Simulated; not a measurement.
# SiO2: P on a O site

Aim: put P on a O site into a supercell of SiO2, relax it, and see where its spin, its levels and any extra charge sit.

Method: DFT PBE, scalar-relativistic, plane waves, PAW.

## 1. Starting point

It takes space group P4_12_12 (No. 92, tetragonal). Conventional cell: a = 4.982 Å, b = 4.982 Å, c = 6.963 Å, α = 90.00°, β = 90.00°, γ = 90.00°. Around Si (site symmetry 2) lie 4 O at 1.60 to 1.61 Å. O (site symmetry 1) has 2 Si at 1.60 to 1.61 Å as nearest neighbours.

Structure file:

```cif
data_structure
_symmetry_space_group_name_H-M 'P 1'
_symmetry_Int_Tables_number 1
_cell_length_a 9.9058
_cell_length_b 9.9058
_cell_length_c 9.9058
_cell_angle_alpha 119.611
_cell_angle_beta 119.611
_cell_angle_gamma 90.676
_cell_volume 691.30
loop_
_atom_site_label
_atom_site_type_symbol
_atom_site_fract_x
_atom_site_fract_y
_atom_site_fract_z
_atom_site_occupancy
Si1 Si 0.14949 0.14949 0.29897 1
Si2 Si 0.64948 0.64948 0.29897 1
Si3 Si 0.64948 0.14949 0.79897 1
Si4 Si 0.14949 0.64948 0.79897 1
Si5 Si 0.02448 0.22551 0.00000 1
Si6 Si 0.52448 0.72552 0.00000 1
Si7 Si 0.52448 0.22551 0.50000 1
Si8 Si 0.02448 0.72552 0.50000 1
Si9 Si 0.60052 0.10051 0.20103 1
Si10 Si 0.10051 0.60052 0.20103 1
Si11 Si 0.10051 0.10051 0.70103 1
Si12 Si 0.60052 0.60052 0.70103 1
Si13 Si 0.47552 0.27448 0.00000 1
Si14 Si 0.97552 0.77448 0.00000 1
Si15 Si 0.97552 0.27448 0.50000 1
Si16 Si 0.47552 0.77448 0.50000 1
O1 O 0.14080 0.20901 0.17168 1
O2 O 0.64080 0.70901 0.17168 1
O3 O 0.64080 0.20901 0.67168 1
O4 O 0.14080 0.70901 0.67168 1
O5 O 0.08401 0.41233 0.06821 1
O6 O 0.58401 0.91233 0.06821 1
O7 O 0.58401 0.41233 0.56821 1
O8 O 0.08401 0.91233 0.56821 1
O9 O 0.78733 0.21912 0.32832 1
O10 O 0.28733 0.71912 0.32832 1
O11 O 0.28733 0.21912 0.82832 1
O12 O 0.78733 0.71912 0.82832 1
O13 O 0.09412 0.26580 0.43179 1
O14 O 0.59412 0.76580 0.43179 1
O15 O 0.59412 0.26580 0.93179 1
O16 O 0.09412 0.76580 0.93179 1
O17 O 0.48420 0.15588 0.06821 1
O18 O 0.98420 0.65588 0.06821 1
O19 O 0.98420 0.15588 0.56821 1
O20 O 0.48420 0.65588 0.56821 1
O21 O 0.54099 0.10920 0.32832 1
O22 O 0.04099 0.60920 0.32832 1
O23 O 0.04099 0.10920 0.82832 1
O24 O 0.54099 0.60920 0.82832 1
O25 O 0.33767 0.16599 0.43179 1
O26 O 0.83767 0.66599 0.43179 1
O27 O 0.83767 0.16599 0.93179 1
O28 O 0.33767 0.66599 0.93179 1
O29 O 0.53088 0.46267 0.17168 1
O30 O 0.03088 0.96267 0.17168 1
O31 O 0.03088 0.46267 0.67168 1
O32 O 0.53088 0.96267 0.67168 1
```

The runs take a perfect supercell of 48 atoms; the defect goes to fractional position (0.141, 0.209, 0.172).

## 2. The perfect supercell

Input file input.yaml:

```yaml
crystal:
  lattice:
    - [-4.982, 4.982, 6.963]
    - [4.982, -4.982, 6.963]
    - [4.982, 4.982, -6.963]
  atoms:
    - { symbol: Si, position: [0.149485, 0.149485, 0.29897] }
    - { symbol: Si, position: [0.649485, 0.649485, 0.29897] }
    - { symbol: Si, position: [0.649485, 0.149485, 0.79897] }
    - { symbol: Si, position: [0.149485, 0.649485, 0.79897] }
    - { symbol: Si, position: [0.024485, 0.225515, 0.0] }
    - { symbol: Si, position: [0.524485, 0.725515, 0.0] }
    - { symbol: Si, position: [0.524485, 0.225515, 0.5] }
    - { symbol: Si, position: [0.024485, 0.725515, 0.5] }
    - { symbol: Si, position: [0.600515, 0.100515, 0.20103] }
    - { symbol: Si, position: [0.100515, 0.600515, 0.20103] }
    - { symbol: Si, position: [0.100515, 0.100515, 0.70103] }
    - { symbol: Si, position: [0.600515, 0.600515, 0.70103] }
    - { symbol: Si, position: [0.475515, 0.274485, 0.0] }
    - { symbol: Si, position: [0.975515, 0.774485, 0.0] }
    - { symbol: Si, position: [0.975515, 0.274485, 0.5] }
    - { symbol: Si, position: [0.475515, 0.774485, 0.5] }
    - { symbol: O, position: [0.1408, 0.20901, 0.17168] }
    - { symbol: O, position: [0.6408, 0.70901, 0.17168] }
    - { symbol: O, position: [0.6408, 0.20901, 0.67168] }
    - { symbol: O, position: [0.1408, 0.70901, 0.67168] }
    - { symbol: O, position: [0.08401, 0.41233, 0.06821] }
    - { symbol: O, position: [0.58401, 0.91233, 0.06821] }
    - { symbol: O, position: [0.58401, 0.41233, 0.56821] }
    - { symbol: O, position: [0.08401, 0.91233, 0.56821] }
    - { symbol: O, position: [0.78733, 0.21912, 0.32832] }
    - { symbol: O, position: [0.28733, 0.71912, 0.32832] }
    - { symbol: O, position: [0.28733, 0.21912, 0.82832] }
    - { symbol: O, position: [0.78733, 0.71912, 0.82832] }
    - { symbol: O, position: [0.09412, 0.2658, 0.43179] }
    - { symbol: O, position: [0.59412, 0.7658, 0.43179] }
    - { symbol: O, position: [0.59412, 0.2658, 0.93179] }
    - { symbol: O, position: [0.09412, 0.7658, 0.93179] }
    - { symbol: O, position: [0.4842, 0.15588, 0.06821] }
    - { symbol: O, position: [0.9842, 0.65588, 0.06821] }
    - { symbol: O, position: [0.9842, 0.15588, 0.56821] }
    - { symbol: O, position: [0.4842, 0.65588, 0.56821] }
    - { symbol: O, position: [0.54099, 0.1092, 0.32832] }
    - { symbol: O, position: [0.04099, 0.6092, 0.32832] }
    - { symbol: O, position: [0.04099, 0.1092, 0.82832] }
    - { symbol: O, position: [0.54099, 0.6092, 0.82832] }
    - { symbol: O, position: [0.33767, 0.16599, 0.43179] }
    - { symbol: O, position: [0.83767, 0.66599, 0.43179] }
    - { symbol: O, position: [0.83767, 0.16599, 0.93179] }
    - { symbol: O, position: [0.33767, 0.66599, 0.93179] }
    - { symbol: O, position: [0.53088, 0.46267, 0.17168] }
    - { symbol: O, position: [0.03088, 0.96267, 0.17168] }
    - { symbol: O, position: [0.03088, 0.46267, 0.67168] }
    - { symbol: O, position: [0.53088, 0.96267, 0.67168] }
basis:
  ecutwfc: 420
  fft_grid_basis: typed
kpoints:
  mp_grid: { grid: [2, 2, 2] }
hamiltonian:
  xc: pbe
  pseudopotentials: { kind: paw }
scf:
  occupations: { method: gaussian, width: 0.05 }
output:
  forces: true
  stress: false
  eigenvalues: true
  bader: false
  write_density: true
  volumetric_format: npy
```

Run with:

```sh
dft run input.yaml --threads 4 --pin off --max-ram 10240MiB --backend cpu --events-out ev --progress --plain --runs-dir out
```

Standard output, shortened:

```text
Warning: RAYON_NUM_THREADS=4 ignored (pool sized by the plan → 4); use --threads N
[...]
Pseudopotentials: kind: paw
Pseudopotential: Si, paw, valence charge 4, recommended cutoff 420 eV (normal), Si.paw
Pseudopotential: O, paw, valence charge 6, recommended cutoff 420 eV (normal), O.paw
Functional definition: PBE
[...]
Crystal: 48 atoms, lattice volume = 691.296 Å³
Basis set: ecut = 420 eV, 13539 PW (Γ), exchange–correlation on 144×144×144 points (8 copies of the dense FFT grid, shifted against one another)
Bands: 176, of which v1, the nominal top of the filled ones, is band 128 counted from 1 (127 counted from 0)
Symmetry: 32 space group operations
Space group: P41212 (ITA 92), of the structure as read, at distance tolerance 8.8e-5 Å
[...]
SCF iter   6: F=-28384.996529 eV  HF=-28384.996529 eV  |F-HF|=2.26e-8  |Δ(HF+E_count)|=   1.96e-6  Δρ=1.54e-6  dr2=1.29e-8  ethr=3.91e-11  ⟨swp⟩=9.8  Hψ=2735  notcnv=0
[...]
SCF converged after 6 iterations
Free energy (F): -28384.996529 eV
[...]
E sigma→0 (E₀):  -28384.996529 eV
Fermi energy:    4.228281 eV
[...]
--- Forces (eV/Å), atoms counted from 1 ---
  atom   1  Si     0.09944011     0.09944011    -0.00000000
  atom   2  Si     0.09944011     0.09944011    -0.00000000
  atom   3  Si     0.09944011     0.09944011    -0.00000000
  atom   4  Si     0.09944011     0.09944011    -0.00000000
  atom   5  Si    -0.09944011     0.09944011     0.00000000
  atom   6  Si    -0.09944011     0.09944011     0.00000000
  atom   7  Si    -0.09944011     0.09944011     0.00000000
  atom   8  Si    -0.09944011     0.09944011     0.00000000
[...]
--- Band table (eV) ---
[...]
```

Wall time 13 s (4 threads of Arm Neoverse N1, shared host); peak memory 2.4 GiB.

## 3. Relaxing the defect cell

Atoms within 3.2 Å of the site are nudged at random by about 0.03 Å and given small starting moments, so that symmetry and spin can break.

input.yaml, as its differences from that of step 2:

```diff
@@ -6,3 +6,3 @@
   atoms:
-    - { symbol: Si, position: [0.149485, 0.149485, 0.29897] }
+    - { symbol: Si, position: [0.1467017273, 0.1506799779, 0.3032757862], spin: 0.5 }
     - { symbol: Si, position: [0.649485, 0.649485, 0.29897] }
@@ -10,3 +10,3 @@
     - { symbol: Si, position: [0.149485, 0.649485, 0.79897] }
-    - { symbol: Si, position: [0.024485, 0.225515, 0.0] }
+    - { symbol: Si, position: [0.020803135, 0.2241224167, 0.0004878302], spin: 0.5 }
     - { symbol: Si, position: [0.524485, 0.725515, 0.0] }
@@ -22,3 +22,3 @@
     - { symbol: Si, position: [0.475515, 0.774485, 0.5] }
-    - { symbol: O, position: [0.1408, 0.20901, 0.17168] }
+    - { symbol: P, position: [0.1396949758, 0.2083558973, 0.1750499506], spin: 0.5 }
     - { symbol: O, position: [0.6408, 0.70901, 0.17168] }
@@ -26,3 +26,3 @@
     - { symbol: O, position: [0.1408, 0.70901, 0.67168] }
-    - { symbol: O, position: [0.08401, 0.41233, 0.06821] }
+    - { symbol: O, position: [0.0913181039, 0.4157818998, 0.0766020398], spin: 0.5 }
     - { symbol: O, position: [0.58401, 0.91233, 0.06821] }
@@ -34,3 +34,3 @@
     - { symbol: O, position: [0.78733, 0.71912, 0.82832] }
-    - { symbol: O, position: [0.09412, 0.2658, 0.43179] }
+    - { symbol: O, position: [0.0943224003, 0.2595022378, 0.4298442962], spin: 0.5 }
     - { symbol: O, position: [0.59412, 0.7658, 0.43179] }
@@ -44,12 +44,14 @@
     - { symbol: O, position: [0.04099, 0.6092, 0.32832] }
-    - { symbol: O, position: [0.04099, 0.1092, 0.82832] }
+    - { symbol: O, position: [0.0412929144, 0.1110789302, 0.8319040843], spin: 0.5 }
     - { symbol: O, position: [0.54099, 0.6092, 0.82832] }
-    - { symbol: O, position: [0.33767, 0.16599, 0.43179] }
+    - { symbol: O, position: [0.3350752798, 0.1584681178, 0.4212870086], spin: 0.5 }
     - { symbol: O, position: [0.83767, 0.66599, 0.43179] }
-    - { symbol: O, position: [0.83767, 0.16599, 0.93179] }
+    - { symbol: O, position: [0.8397964598, 0.1727735339, 0.9316325523], spin: 0.5 }
     - { symbol: O, position: [0.33767, 0.66599, 0.93179] }
     - { symbol: O, position: [0.53088, 0.46267, 0.17168] }
-    - { symbol: O, position: [0.03088, 0.96267, 0.17168] }
+    - { symbol: O, position: [0.0320685905, 0.9633112156, 0.1701927049], spin: 0.5 }
     - { symbol: O, position: [0.03088, 0.46267, 0.67168] }
     - { symbol: O, position: [0.53088, 0.96267, 0.67168] }
+magnetization:
+  spin_polarized: true
 basis:
@@ -67,5 +69,10 @@
   stress: false
-  eigenvalues: true
+  eigenvalues: false
   bader: false
-  write_density: true
+  write_density: false
   volumetric_format: npy
+  populations: true
+relax:
+  adjacent_minimum: "off"
+  max_steps: 25
+  f_tol: 0.05
```

Run with:

```sh
dft run input.yaml --threads 4 --pin off --max-ram 10240MiB --backend cpu --events-out ev --progress --plain --runs-dir out
```

Standard output:

```text
settings of this run that can trade accuracy for cost: output.eigenvalues: false. Do not mix this run's numbers with those of runs without the same settings; the input reference describes each key
Warning: RAYON_NUM_THREADS=4 ignored (pool sized by the plan → 4); use --threads N
Engine: dft, aarch64-unknown-linux-gnu
Pseudopotentials: kind: paw
Pseudopotential: Si, paw, valence charge 4, recommended cutoff 420 eV (normal), Si.paw
Pseudopotential: P, paw, valence charge 5, recommended cutoff 420 eV (normal), P.paw
Pseudopotential: O, paw, valence charge 6, recommended cutoff 420 eV (normal), O.paw
Functional definition: PBE
  parameter kappa = 0.804
  parameter beta = 0.06672455060314922
  exchange = pbe_x(kappa = kappa, mu = beta*pi^2/3)
  correlation = pbe_c(beta = beta)
Crystal: 48 atoms, lattice volume = 691.296 Å³
Basis set: ecut = 420 eV, 13539 PW (Γ), exchange–correlation on 144×144×144 points (8 copies of the dense FFT grid, shifted against one another)
Bands: 178, of which v1, the nominal top of the filled ones, is band 128 counted from 1 (127 counted from 0)
Symmetry: 1 space group operations
Space group: P1 (ITA 1), of the structure as read, at distance tolerance 8.8e-5 Å
Magnetic group: BNS 1.1 (UNI 1), of the structure as read, at distance tolerance 8.8e-5 Å
k-points: 8
Non-local potential: Si, projectors of the file, l = 0: 2, l = 1: 2, l = 2: 2
Non-local potential: P, projectors of the file, l = 0: 2, l = 1: 2, l = 2: 2
Non-local potential: O, projectors of the file, l = 0: 2, l = 1: 2, l = 2: 1
PAW form: soft (Blöchl's): semilocal exchange-correlation on the pseudo side does not see the compensation charge
PAW one-centre angular grid: Si, 110 points (default); XC on 64 Gauss nodes
PAW one-centre angular grid: P, 110 points (default); XC on 64 Gauss nodes
PAW one-centre angular grid: O, 110 points (default); XC on 64 Gauss nodes
Initial density: superposition of atomic densities (chi_scale 0.1, normalization cell, long waves kept (reshape's long-wave potential 0.43 eV rms))
Starting moments: Σ|m| = 4.5 μB on 9 of 48 sites
Initial wavefunctions: pseudopotential atomic-orbital guess
Functional: x = pbe(κ = 0.804, μ = 0.2195149727645171), c = pbe(β = 0.06672455060314922)
SCF iter   1: F=—  HF=-28588.232748 eV  |F-HF|=—  |Δ(HF+E_count)|=         —  Δρ=6.62e-2 (↑5.75e-2 ↓6.62e-2)  dr2=1.02e2  dr2_m=1.08e0  M=0.713 μB ∫|m|=0.945 μB  β_m=0.30  ethr=3.10e-3  ⟨swp⟩=8.3  Hψ=15705  notcnv=0  defer=306
preconditioner: auto → Kerker (q_TF=auto, 2.310 Å⁻¹)  [metal: Δε(μ)=0.008 eV  Ē_g=17.772 eV  σ=0.050 eV  W_gap=0.09  n_scr=136 (ndim 8)  ℏωp=22.6 eV  f_vac=0.107  D(μ)=11.92/eV (n_scr^D=58)]
spin=Collinear: Kerker preconditioning applied to the charge; magnetization (m = ρ↑ − ρ↓) channel mixes plain (no charge-response kernel on spin).
SCF iter   2: F=—  HF=-28567.838793 eV  |F-HF|=—  |Δ(HF+E_count)|=    2.04e1  Δρ=3.86e-2 (↑3.14e-2 ↓3.86e-2)  dr2=4.13e1  dr2_m=6.45e-1  M=0.414 μB ∫|m|=0.636 μB  β_m=0.30  ethr=3.10e-3  ⟨swp⟩=3.0  Hψ=5783  notcnv=0  defer=718
SCF iter   3: F=—  HF=-28558.383456 eV  |F-HF|=—  |Δ(HF+E_count)|=    9.46e0  Δρ=1.73e-2 (↑1.73e-2 ↓1.70e-2)  dr2=7.81e0  dr2_m=2.33e-1  M=1.000 μB ∫|m|=1.119 μB  β_m=0.30  ethr=3.10e-3  ⟨swp⟩=4.1  Hψ=4406  notcnv=0  defer=718
SCF iter   4: F=—  HF=-28557.289151 eV  |F-HF|=—  |Δ(HF+E_count)|=    1.09e0  Δρ=9.22e-3 (↑9.09e-3 ↓9.22e-3)  dr2=2.32e0  dr2_m=1.54e-1  M=1.000 μB ∫|m|=1.110 μB  β_m=0.30  ethr=3.06e-3  ⟨swp⟩=3.3  Hψ=3680  notcnv=0  defer=703
SCF iter   5: F=—  HF=-28557.085270 eV  |F-HF|=—  |Δ(HF+E_count)|=   2.04e-1  Δρ=6.17e-3 (↑4.38e-3 ↓6.17e-3)  dr2=9.08e-1  dr2_m=1.00e-1  M=1.000 μB ∫|m|=1.106 μB  β_m=0.30  ethr=9.08e-4  ⟨swp⟩=3.4  Hψ=3881  notcnv=0  defer=703
SCF iter   6: F=—  HF=-28557.101788 eV  |F-HF|=—  |Δ(HF+E_count)|=   1.65e-2  Δρ=4.35e-3 (↑4.35e-3 ↓3.81e-3)  dr2=3.92e-1  dr2_m=5.55e-2  M=1.000 μB ∫|m|=1.087 μB  β_m=0.30  ethr=3.56e-4  ⟨swp⟩=3.4  Hψ=3688  notcnv=0  defer=701
[... 118 lines left out ...]
    - { symbol: O, position: [0.6226703052038578, 0.16271764940667002, 0.6368078619179149] }
    - { symbol: O, position: [0.15743358588556328, 0.7011175893892913, 0.6897772611921865] }
    - { symbol: O, position: [-0.00013943275286892876, 0.4421620957671738, 0.01392697775806373] }
    - { symbol: O, position: [0.5968080784167042, 0.9019291150263642, 0.07450971417775479] }
    - { symbol: O, position: [0.5910922375734762, 0.39693597244297174, 0.5757810145350795] }
    - { symbol: O, position: [0.09980383706374825, 0.9208534748182963, 0.6109815221138946] }
    - { symbol: O, position: [0.7821308599134505, 0.22042081832622368, 0.33014492705250115] }
    - { symbol: O, position: [0.280303958078823, 0.6951302298939314, 0.32908057585479844] }
    - { symbol: O, position: [0.2805373753799501, 0.23724588702820965, 0.8475062843658884] }
    - { symbol: O, position: [0.7933445952692881, 0.7036768751013163, 0.8209739397013711] }
    - { symbol: O, position: [0.08089288210753762, 0.2902877394467378, 0.3957406285870412] }
    - { symbol: O, position: [0.5904533181657377, 0.7536837467627069, 0.4465056301590782] }
    - { symbol: O, position: [0.5765562414091162, 0.262899816352807, 0.9098562421551322] }
    - { symbol: O, position: [0.10942972055000165, 0.7467949741613553, 0.9501662600138729] }
    - { symbol: O, position: [0.48094708178833767, 0.130542435802329, 0.04029868838385503] }
    - { symbol: O, position: [1.0040456358676233, 0.7467462144126484, 0.15254672363415517] }
    - { symbol: O, position: [1.013133672051089, 0.12169543733936852, 0.506026058757104] }
    - { symbol: O, position: [0.4774599821935442, 0.6400647851566976, 0.5833940851908931] }
    - { symbol: O, position: [0.5179910770244713, 0.09333245328986667, 0.3026734153929053] }
    - { symbol: O, position: [0.030253139087488265, 0.6145816478581967, 0.3396376291122384] }
    - { symbol: O, position: [-0.023551614121882558, 0.14326835428349333, 0.7594648476011008] }
    - { symbol: O, position: [0.5689864119464955, 0.5955324472515501, 0.85675097273703] }
    - { symbol: O, position: [0.32451367586843627, 0.15876496049202252, 0.4299581575119078] }
    - { symbol: O, position: [0.8495100591558988, 0.6744225113195177, 0.47621450032757495] }
    - { symbol: O, position: [0.8317929194713048, 0.1659940862690848, 0.9306208948846103] }
    - { symbol: O, position: [0.35357274017221846, 0.6504023313882896, 0.9467347377938373] }
    - { symbol: O, position: [0.549184633471498, 0.4538109212507222, 0.1892076227502093] }
    - { symbol: O, position: [0.016997260021065608, 0.9912885239991303, 0.11598655227814347] }
    - { symbol: O, position: [0.04364221067040347, 0.443304193094442, 0.675618275677726] }
    - { symbol: O, position: [0.5214418797038848, 0.9471519868856, 0.6845790505496537] }
--- Löwdin populations: 48 sites ---
  site symbol       q [e]    m [muB]
     0     Si      2.5177     0.0107
     1     Si      2.1968    -0.0001
     2     Si      2.2082    -0.0002
     3     Si      2.1980    -0.0000
     4     Si      2.5198     0.0032
     5     Si      2.1995     0.0000
     6     Si      2.2193    -0.0007
     7     Si      2.2005     0.0000
     8     Si      2.1998    -0.0003
     9     Si      2.2142    -0.0005
    10     Si      2.2086    -0.0009
    11     Si      2.2039    -0.0001
    12     Si      2.2107    -0.0005
    13     Si      2.1994    -0.0002
    14     Si      2.2073     0.0001
    15     Si      2.2030    -0.0005
    16      P      5.1436     0.8830
    17      O      6.7902     0.0000
    18      O      6.7901    -0.0001
    19      O      6.7901     0.0001
    20      O      6.7790     0.0179
    21      O      6.7902     0.0000
    22      O      6.7912     0.0003
    23      O      6.7923     0.0002
    24      O      6.7890     0.0002
    25      O      6.7917     0.0041
    26      O      6.7912     0.0023
    27      O      6.7891     0.0004
    28      O      6.7797     0.0099
    29      O      6.7922     0.0000
    30      O      6.7878     0.0002
    31      O      6.7945     0.0001
    32      O      6.7873     0.0049
    33      O      6.7874     0.0004
    34      O      6.7879     0.0010
    35      O      6.7873     0.0107
    36      O      6.7915     0.0026
    37      O      6.7901     0.0012
    38      O      6.7775     0.0197
    39      O      6.7900     0.0001
    40      O      6.7812     0.0043
    41      O      6.7909     0.0000
    42      O      6.7760     0.0019
    43      O      6.7912     0.0000
    44      O      6.7913    -0.0002
    45      O      6.7796     0.0138
    46      O      6.7876     0.0001
    47      O      6.7872     0.0002
  spilling = 0.013832 (of n_electrons = 255.000000)
settings of this run that can trade accuracy for cost: output.eigenvalues: false. Do not mix this run's numbers with those of runs without the same settings; the input reference describes each key
```

Wall time 15 min (4 threads of Arm Neoverse N1, shared host); peak memory 3.5 GiB.

```csv
step,energy from step 1 (eV),largest force component (eV/Å)
1,0.000,20.915
2,-8.371,6.818
3,-10.412,3.854
4,-11.381,1.643
5,-12.112,0.978
6,-12.433,1.044
7,-12.556,0.621
8,-12.635,0.129
9,-12.681,0.084
10,-12.682,0.362
11,-12.647,1.346
12,-12.716,0.109
13,-12.724,0.025
14,-12.726,0.049
```

(Part 1 of 3 ends here.)
